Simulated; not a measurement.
**Sn: stress in a strained cell**

Aim: deform Sn (equal xx and yy strain of +1 %) and compute stress, forces and field gradients with LAPW, PAW and all-electron datasets made for the crystal.

Program: an electronic-structure code. Level of theory: DFT LDA, scalar-relativistic. These are calculated values, not measurements.

### Step 1. The system as given

The structure is cubic, space group Fd-3m (No. 227). The conventional cell has a = 6.491 Å, b = 6.491 Å, c = 6.491 Å, α = 90.00°, β = 90.00°, γ = 90.00°. Around Sn (site symmetry -43m) lie 4 Sn at 2.81 Å.

Structure file:

```cif
data_structure
_symmetry_space_group_name_H-M 'Fd-3m:1'
_symmetry_Int_Tables_number 227
_cell_length_a 6.4912
_cell_length_b 6.4912
_cell_length_c 6.4912
_cell_angle_alpha 90.000
_cell_angle_beta 90.000
_cell_angle_gamma 90.000
_cell_volume 273.51
loop_
_atom_site_label
_atom_site_type_symbol
_atom_site_symmetry_multiplicity
_atom_site_Wyckoff_symbol
_atom_site_fract_x
_atom_site_fract_y
_atom_site_fract_z
_atom_site_occupancy
Sn1 Sn 8 a 0.50000 0.00000 0.50000 1
```

The file gives the conventional cell by its symmetry; the runs use the cell typed in the input.

Atoms are numbered in the order of the input: Sn1, Sn2.

### Step 2. The deformed structure

Space group Fd-3m before, I4_1/amd after.

### Step 3. Full-potential LAPW

input.yaml reads:

```yaml
crystal:
  lattice:
    - [0.0, 3.278056, 3.2456]
    - [3.278056, 0.0, 3.2456]
    - [3.278056, 3.278056, 0.0]
  atoms:
    - { symbol: Sn, position: [0.5, 0.5, 0.5] }
    - { symbol: Sn, position: [0.75, 0.75, 0.75] }
kpoints:
  mp_grid: { grid: [9, 9, 9] }
  band_path:
    path:
      - [0.0, 0.0, 0.0]
      - [0.0, 0.5, 0.5]
      - [0.25, 0.75, 0.5]
      - [0.0, 0.5, 0.0]
      - [0.0, 0.0, 0.0]
      - [0.5, 0.5, 0.0]
      - [0.3775125, 0.6224875, 0.0]
      - [-0.3775125, 0.3775125, 0.0]
      - [0.0, 0.0, 0.0]
    npoints: 5
scf:
  occupations: { method: fermi_dirac, width: 0.03 }
hamiltonian:
  xc: lda
  pseudopotentials: { kind: all_electron, lapw: { basis_error: 0.00025 } }
output:
  forces: true
  stress: true
  eigenvalues: true
```

Started as:

```sh
> dft run input.yaml --threads 1 --pin off --max-ram 3072MiB --backend cpu --events-out ev --progress --plain --runs-dir out
```

Standard output, shortened:

```text
LAPW: plane waves up to 8.721 Å⁻¹, error target 2.5e-4 eV per atom; small_component_spin mean_spin; Sn in spheres of 1.415 Å, 22 of its electrons in bands, Dirac shells []
[...]
Pseudopotentials: kind: all_electron
Pseudopotential: Sn, LAPW, valence charge 22, Koelling and Harmon's equation, gaussian nucleus
Functional definition: SPW92
[...]
Crystal: 2 atoms, lattice volume = 69.752 Å³
Basis set: ecut = 289.7610974019336 eV, 749 PW (Γ), exchange–correlation at level 2
Bands: 27, of which v1, the nominal top of the filled ones, is band 22 counted from 1 (21 counted from 0)
Symmetry: 16 space group operations
Space group: I41/amd (ITA 141), of the structure as read, at distance tolerance 4.1e-5 Å
k-points: 75 of 729
[...]
SCF iter   1: F=—  HF=-335889.902806 eV  |F-HF|=—  |Δ(HF+E_count)|=         —  Δρ=1.79e-2  dr2=2.91e-1  ethr=6.57e-4  ⟨swp⟩=2.9  Hψ=13083  notcnv=0
[...]
the basis was enlarged: its passes take 199.4 KiB over the memory plan, 1 of 1 planned eigensolver slots
[...]
SCF iter   6: F=-335889.798743 eV  HF=-335889.798743 eV  |F-HF|=2.68e-9  |Δ(HF+E_count)|=   2.05e-7  Δρ=2.66e-6  dr2=3.67e-9  ethr=9.88e-10  ⟨swp⟩=2.1  Hψ=5632  notcnv=0
[...]
NSCF: frozen V_eff on 41 k-points
SCF converged after 6 iterations
Free energy (F): -335889.798743 eV
[...]
E sigma→0 (E₀):  -335889.798075 eV
Entropy (-TS):   -0.001336 eV (-0.668 meV/atom)
Fermi energy:    9.440261 eV
[...]
--- Forces (eV/Å), atoms counted from 1 ---
  atom   1  Sn    -0.00000000     0.00000000     0.00000000
  atom   2  Sn     0.00000000     0.00000000     0.00000000
[...]
--- Stress (GPa, compression-positive) ---
       -1.246099       0.000000       0.000000
        0.000000      -1.246099       0.000000
        0.000000       0.000000      -0.969500
  P = ⅓ Tr σ = -1.1539 GPa (-11.539 kbar)
--- Band table (eV; the first three rows and the last of 75) ---
[...]
```

Wall time 40 s (1 thread of Arm Neoverse V1, shared host); peak memory 0.49 GiB.

In short: pressure -1.15 GPa; no gap.

### Step 4. PAW on the default files

input.yaml reads:

```yaml
crystal:
  lattice:
    - [0.0, 3.278056, 3.2456]
    - [3.278056, 0.0, 3.2456]
    - [3.278056, 3.278056, 0.0]
  atoms:
    - { symbol: Sn, position: [0.5, 0.5, 0.5] }
    - { symbol: Sn, position: [0.75, 0.75, 0.75] }
kpoints:
  mp_grid: { grid: [9, 9, 9] }
scf:
  occupations: { method: fermi_dirac, width: 0.03 }
hamiltonian:
  xc: lda
  pseudopotentials: { kind: paw }
output:
  forces: true
  stress: true
  eigenvalues: true
  efg: { contact_densities: true }
```

Started as:

```sh
> dft run input.yaml --threads 1 --pin off --max-ram 3072MiB --backend cpu --events-out ev --progress --plain --runs-dir out
```

Standard output, shortened:

```text
Sn: output.efg is read without spin–orbit coupling, which moves field gradients at and beside such atoms by some per cent and up to a factor of two; PAW files take it under magnetization.noncollinear and magnetization.spin_orbit
[...]
Pseudopotentials: kind: paw
Pseudopotential: Sn, paw, valence charge 14, recommended cutoff 420 eV (normal)
[... 1 set-up line as earlier in the session ...]
[...]
Crystal: 2 atoms, lattice volume = 69.752 Å³
Basis set: ecut = 420 eV, 1363 PW (Γ)
Bands: 18, of which v1, the nominal top of the filled ones, is band 14 counted from 1 (13 counted from 0)
[... 2 set-up lines as earlier in the session ...]
k-points: 75 of 729
[...]
SCF iter   1: F=—  HF=-11759.021907 eV  |F-HF|=—  |Δ(HF+E_count)|=         —  Δρ=6.05e-3  dr2=1.15e-2  ethr=1.77e-3  ⟨swp⟩=6.1  Hψ=7441  notcnv=0
[...]
  atom   1  Sn     0.00000000     0.00000000     0.00000000
  atom   2  Sn    -0.00000000    -0.00000000     0.00000000
[...]
--- Stress (GPa, compression-positive) ---
       -1.248768       0.000000       0.000000
        0.000000      -1.248768       0.000000
        0.000000       0.000000      -0.972292
  P = ⅓ Tr σ = -1.1566 GPa (-11.566 kbar)
--- PAW observables at the nuclei: V_zz in 10²¹ V/m², potentials from the cell's mean, atoms counted from 1 ---
  atom   1  Sn V_zz =    +0.252373   η = 0.0000   by run symmetry: allowed
            electrostatic potential = -8170.327377 V   contact ρ = 1231454.122487 e/Å³
  atom   2  Sn V_zz =    +0.252373   η = 0.0000   by run symmetry: allowed
            electrostatic potential = -8170.327377 V   contact ρ = 1231454.122487 e/Å³
--- Band table (eV; the first three rows and the last of 75) ---
  k-point 0: bands = ["-14.3284", "-14.3246", "-14.3246", "-14.2679", "-14.2665", "-13.9740", "-13.9740", "-13.9684", "-13.9665", "-13.9629", "-3.2920", "6.2425", "7.3043", "7.3043", "7.3682", "9.3590", "9.4000", "9.4000"]
[...]
```

It took 5.9 s on 1 thread of Arm Neoverse V1, shared host; peak memory 0.38 GiB.

In short: pressure -1.16 GPa; no gap; Vzz Sn1 0.25 (η = 0.00) (10²¹ V/m²).

### Step 5. All-electron PAW on datasets made for the crystal

Changes to input.yaml since step 4:

```diff
@@ -14,3 +14,3 @@
   xc: lda
-  pseudopotentials: { kind: paw }
+  pseudopotentials: { kind: all_electron, datasets: crystal }
 output:
```

Started as:

```sh
> dft run input.yaml --threads 1 --pin off --max-ram 3072MiB --backend cpu --events-out ev --progress --plain --runs-dir out
```

Standard output, shortened:

```text
[...]
band count auto-derived: 19 (N_el = 28.0; filled up to band 14; 18 by the electrons, moments and atoms)
Sn: output.efg is read without spin–orbit coupling, which moves field gradients at and beside such atoms by some per cent and up to a factor of two; PAW files take it under magnetization.noncollinear and magnetization.spin_orbit
[...]
[... 1 set-up line as earlier in the session ...]
Pseudopotential: Sn, paw, valence charge 14, recommended cutoff 240 eV (normal), Koelling and Harmon's equation, gaussian nucleus
[... 1 set-up line as earlier in the session ...]
[...]
Crystal: 2 atoms, lattice volume = 69.752 Å³
Basis set: ecut = 240 eV, 593 PW (Γ)
Bands: 19, of which v1, the nominal top of the filled ones, is band 14 counted from 1 (13 counted from 0)
[... 2 set-up lines as earlier in the session ...]
k-points: 75 of 729
[...]
  atom   1  Sn     0.00000000     0.00000000     0.00000000
  atom   2  Sn     0.00000000     0.00000000     0.00000000
[...]
--- Stress (GPa, compression-positive) ---
       -1.245733       0.000000       0.000000
        0.000000      -1.245733       0.000000
        0.000000       0.000000      -0.969146
  P = ⅓ Tr σ = -1.1535 GPa (-11.535 kbar)
--- PAW observables at the nuclei: V_zz in 10²¹ V/m², potentials from the cell's mean, atoms counted from 1 ---
  atom   1  Sn V_zz =    +0.257551   η = 0.0000   by run symmetry: allowed
            electrostatic potential = -8166.309294 V   contact ρ = 1231336.638642 e/Å³
  atom   2  Sn V_zz =    +0.257551   η = 0.0000   by run symmetry: allowed
            electrostatic potential = -8166.309294 V   contact ρ = 1231336.638642 e/Å³
--- Band table (eV; the first three rows and the last of 75) ---
  k-point 0: bands = ["-12.0139", "-12.0099", "-12.0099", "-11.9529", "-11.9513", "-11.6583", "-11.6583", "-11.6529", "-11.6505", "-11.6472", "-0.9921", "8.5440", "9.6048", "9.6048", "9.6688", "11.6593", "11.7001"]
[...]
```

It took 11 s on 1 thread of Arm Neoverse V1, shared host; peak memory 0.41 GiB.

Read from it: pressure -1.15 GPa; no gap; Vzz Sn1 0.26 (η = 0.00) (10²¹ V/m²).

### Step 6. Stress and forces compared

Stress (GPa, compression positive):

```tsv
method	xx	yy	zz	yz	xz	xy
LAPW	-1.25	-1.25	-0.97	0.00	0.00	0.00
PAW	-1.25	-1.25	-0.97	0.00	0.00	0.00
crystal datasets	-1.25	-1.25	-0.97	0.00	0.00	0.00
```

| method | pressure (GPa) | Vzz Sn1 (10²¹ V/m²) | SCF cycles, all passes |
| --- | --- | --- | --- |
| LAPW | -1.15 | – | 6 |
| PAW | -1.16 | 0.25 | 6 |
| crystal datasets | -1.15 | 0.26 | 8 |

### Step 7. What came out

| quantity | value |
| --- | --- |
| pressure | LAPW -1.15, PAW -1.16, crystal datasets -1.15 GPa |
| largest shear or deviatoric stress (LAPW) | 0.18 GPa |

The largest part of the stress beyond the pressure is 0.18 GPa in size, in the zz component; the atoms are carried along and not relaxed. No run of the undeformed cell stands beside it, so the pressure holds what the given cell had before the change. PAW: stress within 0.01 GPa of LAPW. Crystal datasets: stress within 0.01 GPa of LAPW.
